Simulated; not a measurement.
# RuCl+ (singlet): wave-function methods side by side, def2-SVP, part 2 of 2

Gaussian basis; def2-SVP, core rule «outside noble gas», up to 9 orbitals frozen. Earlier steps stand in the parts before.

### Step 7. CCSDT(Q) on UHF

Contents of in.yaml:

```yaml
crystal:
  periodic: [false, false, false]
  atoms:
    - {symbol: Ru, position_ang: [0.000000, 0.000000, 0.000000]}
    - {symbol: Cl, position_ang: [0.000000, 0.000000, 2.085200]}
basis:
  gaussian: {orbitals: def2-SVP}
total_charge: 1
magnetization: {spin_polarized: true, initial_magnetization: 0}
correlation: {method: ccsdt_q, electrons: outside_noble_gas}
```

Run with:

```
> dft run in.yaml --threads 1 --pin off --events-out ev --progress --plain --max-ram 2393MiB
```

The log of the run, cut to the lines that bear on the results:

```text
Functional definition: HF
  name "HF"
  cite "Fock, Z. Phys. 61, 126 (1930) doi:10.1007/BF01340294"
  parent pbe
[...]
833 factors; integrals over basis functions are off by at most 1.2e-7 eV
[...]
mean field -15052.21310173 eV, -553.1586287321 hartree, gradient 1.2e-6 eV, S^2 2.027724; 58 other end points of the search recorded, 0 dependent functions left out
determinant -15052.21310173 eV, -553.1586287321 hartree, with singles and doubles -15060.00909903 eV, -553.4451263486 hartree
determinant -15052.13867689 eV, -553.1558936696 hartree, with singles and doubles -15059.94949062 eV, -553.4429357801 hartree
determinant -15052.01207274 eV, -553.1512410528 hartree, with singles and doubles -15059.65037497 eV, -553.4319434825 hartree
determinant -15051.66375798 eV, -553.1384407216 hartree, with singles and doubles -15059.71081437 eV, -553.4341645894 hartree
[...]
determinant -15051.59704905 eV, -553.1359892138 hartree, with singles and doubles -15059.70688392 eV, -553.4340201480 hartree
determinant -15051.55416018 eV, -553.1344130767 hartree, with singles and doubles -15060.05393856 eV, -553.4467741709 hartree
9 core orbitals not correlated: weight in the atoms' cores, before any rotation towards them, 0.998 or more for the frozen orbitals, at most 0.001 for the correlated occupied ones
reference -15052.21310173 eV, -553.1586287321 hartree; 7, 7 occupied and 33, 33 virtual orbitals, 833 factors
second order -6.95518390 eV of doubles, -0.00000000 eV of singles
cycle   1  -7.18251777 eV  change   -2.3e-1 eV  update   1.4e-1
[...]
cycle   9  -9.27593623 eV  change    9.2e-8 eV  update   3.7e-8
perturbative correction -0.32463060 eV, -0.0119299546 hartree
WARN: the results are in doubt because among natural orbitals the method converges to other amplitudes
Total energy: -15061.81366856 eV, -553.5114430556 hartree
In doubt: among natural orbitals the method converges to other amplitudes
```

Wall time 3.7 min (1 thread of Arm Neoverse V1, shared host); peak memory 0.84 GiB.

From the report: ⟨S²⟩ of the determinant 2.028 (pure singlet: 0.00); correlation -9.6006 eV; T1 0.027; largest double amplitude 0.57. The determinant of CCSDT(Q) (⟨S²⟩ 2.03) is far from a pure spin state, so its energy mixes those of several spin states; high orders of coupled cluster remove much of that, low ones don't. Mind the lines of doubt at the end of the log.

### Step 8. CASSCF and MRCISD+Q, 14 electrons in 10 orbitals

Contents of in.yaml:

```yaml
crystal:
  periodic: [false, false, false]
  atoms:
    - {symbol: Ru, position_ang: [0.000000, 0.000000, 0.000000]}
    - {symbol: Cl, position_ang: [0.000000, 0.000000, 2.085200]}
basis:
  gaussian: {orbitals: def2-SVP}
total_charge: 1
correlation: {method: fic_mrcisd_q, electrons: outside_noble_gas, active_space: {window: {electrons: 14, orbitals: 10}, shells: [{species: Cl, l: s, shell: 3}, {species: Cl, l: p, shell: 3}, {species: Ru, l: s, shell: 5}, {species: Ru, l: d, shell: 4}]}}
```

Same command.

The log of the run, cut to the lines that bear on the results:

```text
Functional definition: HF
  name "HF"
  cite "Fock, Z. Phys. 61, 126 (1930) doi:10.1007/BF01340294"
  parent pbe
[...]
833 factors; integrals over basis functions are off by at most 1.2e-7 eV
[...]
mean field -15050.40492663 eV, -553.0921795228 hartree, gradient 4.6e-6 eV, S^2 0.000000; 12 other end points of the search recorded, 0 dependent functions left out; unrestricted orbitals would lower it
reference -15050.40492663 eV, -553.0921795228 hartree; 16, 16 occupied and 33, 33 virtual orbitals, 833 factors
state -15052.24141024 eV, -553.1596690505 hartree
contracted CI cycle   1: correlation 0.00000000 eV, 0.0000000000 hartree, residual 2.46e1 eV
contracted CI cycle   2: correlation -6.29124402 eV, -0.2311989533 hartree, residual 3.54e0 eV
contracted CI cycle   3: correlation -6.47043739 eV, -0.2377841881 hartree, residual 7.65e-1 eV
contracted CI cycle   4: correlation -6.47900485 eV, -0.2380990366 hartree, residual 1.75e-1 eV
contracted CI cycle   5: correlation -6.47949568 eV, -0.2381170742 hartree, residual 4.59e-2 eV
contracted CI cycle   6: correlation -6.47952861 eV, -0.2381182845 hartree, residual 1.15e-2 eV
contracted CI cycle   7: correlation -6.47953085 eV, -0.2381183669 hartree, residual 3.11e-3 eV
contracted CI cycle   8: correlation -6.47953099 eV, -0.2381183720 hartree, residual 6.61e-4 eV
state -15052.24141024 eV, -553.1596690505 hartree; corrected -15059.26327089 eV, -553.4177176699 hartree
Total energy: -15059.26327089 eV, -553.4177176699 hartree
Checks for a lower state left out: starts, orbital_swaps
```

Wall time 20 s (1 thread of Arm Neoverse V1, shared host); peak memory 0.55 GiB.

From the report: 3,648 determinants; active occupations 2.00, 2.00, 1.95, 1.93, 1.93, 1.86, 1.81, 0.25, 0.25, 0.02.

### Step 9. CASSCF and NEVPT4(SD), 14 electrons in 10 orbitals

Contents of in.yaml:

```yaml
crystal:
  periodic: [false, false, false]
  atoms:
    - {symbol: Ru, position_ang: [0.000000, 0.000000, 0.000000]}
    - {symbol: Cl, position_ang: [0.000000, 0.000000, 2.085200]}
basis:
  gaussian: {orbitals: def2-SVP}
total_charge: 1
correlation: {method: fic_nevpt4_sd, electrons: outside_noble_gas, active_space: {window: {electrons: 14, orbitals: 10}, shells: [{species: Cl, l: s, shell: 3}, {species: Cl, l: p, shell: 3}, {species: Ru, l: s, shell: 5}, {species: Ru, l: d, shell: 4}]}}
```

Launched as before.

The log of the run, cut to the lines that bear on the results:

```text
Functional definition: HF
  name "HF"
  cite "Fock, Z. Phys. 61, 126 (1930) doi:10.1007/BF01340294"
  parent pbe
[...]
833 factors; integrals over basis functions are off by at most 1.2e-7 eV
[...]
mean field -15050.40492663 eV, -553.0921795228 hartree, gradient 4.6e-6 eV, S^2 0.000000; 12 other end points of the search recorded, 0 dependent functions left out; unrestricted orbitals would lower it
reference -15050.40492663 eV, -553.0921795228 hartree; 16, 16 occupied and 33, 33 virtual orbitals, 833 factors
state -15052.24141024 eV, -553.1596690505 hartree
state -15052.24141024 eV, -553.1596690505 hartree; corrected -15059.21814805 eV, -553.4160594363 hartree
Total energy: -15059.21814805 eV, -553.4160594363 hartree
Checks for a lower state left out: starts, orbital_swaps
```

It took 19 s on 1 thread of Arm Neoverse V1, shared host; peak memory 0.55 GiB.

From the report: 3,648 determinants; active occupations 2.00, 2.00, 1.95, 1.93, 1.93, 1.86, 1.81, 0.25, 0.25, 0.02.

### Step 10. CASSCF and NEVPT2, 14 electrons in 10 orbitals

Contents of in.yaml:

```yaml
crystal:
  periodic: [false, false, false]
  atoms:
    - {symbol: Ru, position_ang: [0.000000, 0.000000, 0.000000]}
    - {symbol: Cl, position_ang: [0.000000, 0.000000, 2.085200]}
basis:
  gaussian: {orbitals: def2-SVP}
total_charge: 1
correlation: {method: sc_nevpt2, electrons: outside_noble_gas, active_space: {window: {electrons: 14, orbitals: 10}, shells: [{species: Cl, l: s, shell: 3}, {species: Cl, l: p, shell: 3}, {species: Ru, l: s, shell: 5}, {species: Ru, l: d, shell: 4}]}}
```

Same command.

The log of the run, cut to the lines that bear on the results:

```text
Functional definition: HF
  name "HF"
  cite "Fock, Z. Phys. 61, 126 (1930) doi:10.1007/BF01340294"
  parent pbe
[...]
833 factors; integrals over basis functions are off by at most 1.2e-7 eV
[...]
mean field -15050.40492663 eV, -553.0921795228 hartree, gradient 4.6e-6 eV, S^2 0.000000; 12 other end points of the search recorded, 0 dependent functions left out; unrestricted orbitals would lower it
reference -15050.40492663 eV, -553.0921795228 hartree; 16, 16 occupied and 33, 33 virtual orbitals, 833 factors
state -15052.24141024 eV, -553.1596690505 hartree
state -15052.24141024 eV, -553.1596690505 hartree; corrected -15058.05937826 eV, -553.3734754319 hartree
Total energy: -15058.05937826 eV, -553.3734754319 hartree
Checks for a lower state left out: starts, orbital_swaps
```

It took 16 s on 1 thread of Arm Neoverse V1, shared host.

From the report: 3,648 determinants; active occupations 2.00, 2.00, 1.95, 1.93, 1.93, 1.86, 1.81, 0.25, 0.25, 0.02.

### Step 11. How many determinants matter

Natural occupations of the CASSCF valence state about the gap (report; correlated orbitals 3 to 10): 1.948, 1.930, 1.926, 1.863, 1.807, 0.255, 0.251, 0.024. The count of effectively unpaired electrons, Σ n²(2 − n)², is 0.63; a single determinant of this spin has 0.

### Step 12. Misses and costs

No level here is safe as a reference; RCCSDT(Q) serves as a yardstick only. Rows without a time are mean-field rows or come out of runs for another level: lower rungs of the coupled-cluster runs, CASSCF and MRCISD of the multireference runs, or the Hartree-Fock search.

Differences are taken before rounding.

| method | energy from the lowest RHF (kJ/mol) | from RCCSDT(Q) (kJ/mol) | time |
| --- | --- | --- | --- |
| RHF | 0.0 | +864.7 |  |
| RMP2 | -720.9 | +143.9 |  |
| UMP2 | -820.5 | +44.2 |  |
| CISD | -678.6 | +186.1 | 4.3 s |
| RCCSD | -794.1 | +70.7 |  |
| UCCSD | -933.0 | -68.3 |  |
| RCCSD(T) | -843.2 | +21.5 | 25 s |
| UCCSD(T) | -1016.6 | -151.9 | 70 s |
| RCCSDT | -852.4 | +12.4 |  |
| RCCSDT(Q) | -864.7 | 0 | 51 s |
| CASSCF valence | -177.2 | +687.5 |  |
| NEVPT2 valence | -738.6 | +126.2 | 16 s |
| NEVPT4(SD) valence | -850.4 | +14.4 | 19 s |
| MRCISD valence | -802.4 | +62.3 |  |
| MRCISD+Q valence | -854.7 | +10.0 | 20 s |

Among the levels timed on like hardware and quicker than the yardstick, those that no quicker one beats, quickest first: CISD (4.3 s, +186.1 kJ/mol); NEVPT2 valence (16 s, +126.2 kJ/mol); NEVPT4(SD) valence (19 s, +14.4 kJ/mol); MRCISD+Q valence (20 s, +10.0 kJ/mol).

Not comparable, so not listed: CCSDT(Q) on UHF (they don't share determinant, frozen orbitals or solution with the rows shown, or repeat one).

Left out of the table: UHF (another determinant or state than the rows shown).

The RHF row is the lowest such solution found; the determinant under the restricted MP2 and coupled-cluster rows lies 0.03 eV higher.

The program flags UCCSD(T) as in doubt (see the logs), so read those rows with care; the flags are other amplitudes.

### Step 13. Results

This closing draws on all 2 parts.

| quantity | value |
| --- | --- |
| RCCSDT(Q) from the RHF energy | -8.9624 eV |
| RMP2 from RCCSDT(Q) | +143.9 kJ/mol |
| UMP2 from RCCSDT(Q) | +44.2 kJ/mol |
| RCCSD from RCCSDT(Q) | +70.7 kJ/mol |
| RCCSD(T) from RCCSDT(Q) | +21.5 kJ/mol |
| UCCSD(T) from RCCSDT(Q) | -151.9 kJ/mol |
| NEVPT2 valence from RCCSDT(Q) | +126.2 kJ/mol |
| NEVPT4(SD) valence from RCCSDT(Q) | +14.4 kJ/mol |
| MRCISD+Q valence from RCCSDT(Q) | +10.0 kJ/mol |
| T1 diagnostic | 0.078 |
| effectively unpaired electrons | 0.63 |

**Reading.** RCCSD(T) lands +21.5 kJ/mol from the yardstick (2.5 % of the correlation energy). CCSD(T) misses by +21.5 kJ/mol on the restricted determinant and by -151.9 kJ/mol on the unrestricted one; the two need not hold the same state or core. The occupations show static correlation (0.63 effectively unpaired electrons where one determinant has 0). Coupled cluster took another determinant than the lowest Hartree-Fock one. Warnings: restricted reference is unstable; spin contamination; coupled cluster took another determinant than the lowest; large T1 diagnostic.

The restricted and unrestricted ladders end 1.80 eV apart at CCSD(T), which points to two states or an unsound top rung; rows of one don't measure the error of the other.
